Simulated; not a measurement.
# AlGa2H (singlet): correlated methods under varied settings

Aim: run AlGa2H (singlet) at one geometry under a spread of methods and options, and see what each costs and gives.

Computed with an electronic-structure code, Gaussian basis. Level: the settings change from run to run.

31 further runs of the same task are left out: 2 for a known fault of the program, 17 that didn't finish, 12 set aside as unsound or not needed.

## Step 1: What is computed

The geometry is a PBE0/def2-TZVP stationary point (not a proven minimum) of the parent state, kept for this charge and spin. No spin-orbit coupling is included. The filled d shell of Ga may be among the frozen orbitals whatever the setting's name suggests; the logs give the count.

4 atoms, charge 0, spin multiplicity 1.

Atoms are counted from 1 here; the program's logs count them from 0.

Bond lengths: Ga1–Al2 2.555 Å, Al2–Ga3 2.555 Å, Al2–H4 1.846 Å. Angles: Ga1–Al2–Ga3 72.4°, Ga1–Al2–H4 52.9°, Ga3–Al2–H4 52.9°.

As a file:

```mol
AlGa2H
  3D, bonds by distance, orders not assigned

  4  3  0  0  0  0  0  0  0  0999 V2000
   -0.0044    0.3364    1.5090 Ga  0  0
   -0.0226   -1.7250    0.0000 Al  0  0
   -0.0044    0.3364   -1.5090 Ga  0  0
    1.2155   -0.3558    0.0000 H   0  0
  1  2  8  0
  2  3  8  0
  2  4  8  0
M  END
```

## Step 2: CCSD(T) on RHF/6-31G

Contents of in.yaml:

```yaml
crystal:
  periodic: [false, false, false]
  atoms:
    - {symbol: Ga, position_ang: [-0.004403, 0.336351, 1.508986]}
    - {symbol: Al, position_ang: [-0.022649, -1.725034, 0.000000]}
    - {symbol: Ga, position_ang: [-0.004403, 0.336351, -1.508986]}
    - {symbol: H, position_ang: [1.215461, -0.355847, 0.000000]}
basis:
  gaussian: {orbitals: 6-31G, point_charges: [{charge: -0.50, position_ang: [4.341, 0.370, -0.735]}]}
magnetization: {spin_polarized: false}
correlation: {method: ccsd_t, electrons: outside_noble_gas}
output: {forces: true}
```

The run is started by

```sh
$ dft run in.yaml --threads 1 --pin off --events-out ev --progress --plain --max-ram 2393MiB
```

The program printed, shortened:

```text
Functional definition: HF
  name "HF"
  cite "Fock, Z. Phys. 61, 126 (1930) doi:10.1007/BF01340294"
  parent pbe
[...]
670 factors; integrals over basis functions are off by at most 1.9e-4 eV
[...]
mean field -111246.45840585 eV, -4088.2319408571 hartree, gradient 9.8e-6 eV, S^2 0.000000; 6 other end points of the search recorded, 0 dependent functions left out; unrestricted orbitals would lower it
determinant -111246.45840585 eV, -4088.2319408571 hartree, with singles and doubles -111250.80254944 eV, -4088.3915851896 hartree
determinant -111245.82371314 eV, -4088.2086163302 hartree, with singles and doubles -111249.88752572 eV, -4088.3579586881 hartree
determinant -111244.26891535 eV, -4088.1514785653 hartree, with singles and doubles -111248.44848581 eV, -4088.3050749467 hartree
33 core orbitals not correlated: weight in the atoms' cores, before any rotation towards them, 0.998 or more for the frozen orbitals, at most 0.002 for the correlated occupied ones
reference -111246.45840585 eV, -4088.2319408571 hartree; 5, 5 occupied and 35, 35 virtual orbitals, 670 factors
second order -3.45869952 eV of doubles, -0.00000000 eV of singles
cycle   1  -4.33729318 eV  change   -9.3e-2 eV  update   1.6e-2
[...]
cycle  16  -4.34611961 eV  change   -1.4e-7 eV  update   3.0e-7
perturbative correction -0.22580543 eV, -0.0082981965 hartree
[...]
Total energy: -111251.03033089 eV, -4088.3999560035 hartree
Atom 0 at    -0.004403     0.336351     1.508986 Å, force     0.011548     0.407310     0.047490 eV/Å
Atom 1 at    -0.022649    -1.725034     0.000000 Å, force    -0.168277    -0.963181     0.021984 eV/Å
Atom 2 at    -0.004403     0.336351    -1.508986 Å, force     0.031358     0.435185    -0.082094 eV/Å
Atom 3 at     1.215461    -0.355847     0.000000 Å, force     0.138072     0.093142     0.023994 eV/Å
Dipole moment:    -0.017268     0.239861    -0.093234 e Å
```

It took 6.5 s on 1 thread of Arm Neoverse V2, shared host.

From the report: correlation -4.5719 eV; T1 0.030; largest double amplitude 0.14.

## Step 3: BCCD(T) on RHF/cc-pVDZ

Changes to in.yaml since step 2:

```diff
@@ -8,5 +8,5 @@
 basis:
-  gaussian: {orbitals: 6-31G, point_charges: [{charge: -0.50, position_ang: [4.341, 0.370, -0.735]}]}
+  gaussian: {orbitals: cc-pVDZ}
 magnetization: {spin_polarized: false}
-correlation: {method: ccsd_t, electrons: outside_noble_gas}
-output: {forces: true}
+correlation: {method: bccd_t, electrons: valence}
+accuracy: high
```

Launched as before.

The program printed, shortened:

```text
Functional definition: HF
  name "HF"
  cite "Fock, Z. Phys. 61, 126 (1930) doi:10.1007/BF01340294"
  parent pbe
[...]
1692 factors; integrals over basis functions are off by at most 4.5e-9 eV
[...]
mean field -111263.60204031 eV, -4088.8619578034 hartree, gradient 1.7e-8 eV, S^2 0.000000; 7 other end points of the search recorded, 0 dependent functions left out; unrestricted orbitals would lower it
determinant -111263.60204031 eV, -4088.8619578034 hartree, with singles and doubles -111270.51246982 eV, -4089.1159114036 hartree
determinant -111262.68203726 eV, -4088.8281483146 hartree, with singles and doubles -111269.46035595 eV, -4089.0772469322 hartree
determinant -111261.12905731 eV, -4088.7710773540 hartree, with singles and doubles -111268.35444857 eV, -4089.0366055855 hartree
23 core orbitals not correlated: weight in the atoms' cores, before any rotation towards them, 1.000 or more for the frozen orbitals, at most 0.000 for the correlated occupied ones
reference -111263.60204031 eV, -4088.8619578034 hartree; 15, 15 occupied and 39, 39 virtual orbitals, 1692 factors
second order -5.94598901 eV of doubles, -0.00000000 eV of singles
cycle   1  -6.87718332 eV  change    3.3e-2 eV  update   1.0e-2
[...]
cycle  25  -6.87629972 eV  change   -1.1e-9 eV  update   2.5e-9
perturbative correction -0.51347806 eV, -0.0188699707 hartree
Total energy: -111270.99181810 eV, -4089.1335271280 hartree
```

It took 17 s on 1 thread of Arm Neoverse V2, shared host; peak memory 0.32 GiB.

From the report: correlation -7.3898 eV; largest double amplitude 0.11.

## Step 4: CCSD on RHF/def2-mTZVP

Changes to in.yaml since step 3:

```diff
@@ -8,5 +8,4 @@
 basis:
-  gaussian: {orbitals: cc-pVDZ}
+  gaussian: {orbitals: def2-mTZVP}
 magnetization: {spin_polarized: false}
-correlation: {method: bccd_t, electrons: valence}
-accuracy: high
+correlation: {method: ccsd, electrons: outside_noble_gas}
```

Launched as before.

The program printed, shortened:

```text
Functional definition: HF
  name "HF"
  cite "Fock, Z. Phys. 61, 126 (1930) doi:10.1007/BF01340294"
  parent pbe
[...]
887 factors; integrals over basis functions are off by at most 4.2e-4 eV
[...]
mean field -111265.17931954 eV, -4088.9199217458 hartree, gradient 8.8e-6 eV, S^2 0.000000; 7 other end points of the search recorded, 0 dependent functions left out; unrestricted orbitals would lower it
determinant -111265.17931954 eV, -4088.9199217458 hartree, with singles and doubles -111270.85316643 eV, -4089.1284317731 hartree
determinant -111264.29246668 eV, -4088.8873305043 hartree, with singles and doubles -111269.77718717 eV, -4089.0888902647 hartree
determinant -111262.73189950 eV, -4088.8299807182 hartree, with singles and doubles -111268.64980103 eV, -4089.0474595881 hartree
33 core orbitals not correlated: weight in the atoms' cores, before any rotation towards them, 0.999 or more for the frozen orbitals, at most 0.001 for the correlated occupied ones
reference -111265.17931954 eV, -4088.9199217458 hartree; 5, 5 occupied and 59, 59 virtual orbitals, 887 factors
second order -4.70875870 eV of doubles, -0.00000000 eV of singles
cycle   1  -5.62466266 eV  change   -8.4e-2 eV  update   1.5e-2
[...]
cycle  10  -5.63355434 eV  change    4.5e-6 eV  update   8.7e-6
Total energy: -111270.81287388 eV, -4089.1269510492 hartree
```

Run time: 9 s. Hardware: 1 thread of Arm Neoverse V2, shared host; peak memory 0.25 GiB.

From the report: correlation -5.6336 eV; T1 0.030; largest double amplitude 0.11.

## Step 5: All runs side by side

| level | correlated | functions | energy (eV) | time |
| --- | --- | --- | --- | --- |
| CCSD(T) on RHF/6-31G (beside a point charge) | outside noble gas | 73 | -111251.0303 | 6.5 s |
| BCCD(T) on RHF/cc-pVDZ | valence | 77 | -111270.9918 | 17 s |
| CCSD on RHF/def2-mTZVP | outside noble gas | 97 | -111270.8129 | 9 s |

## Step 6: Summary of results

| quantity | value |
| --- | --- |
| runs | 3 |
| quickest | CCSD(T) on RHF/6-31G (beside a point charge), 6.5 s |
| slowest | BCCD(T) on RHF/cc-pVDZ, 17 s |

What this shows: Total energies in different bases, with other cores or another treatment of relativity can't be set against each other. BCCD(T) on RHF/cc-pVDZ took 3 times as long as CCSD(T) on RHF/6-31G (beside a point charge); the jobs differ in more than the method.
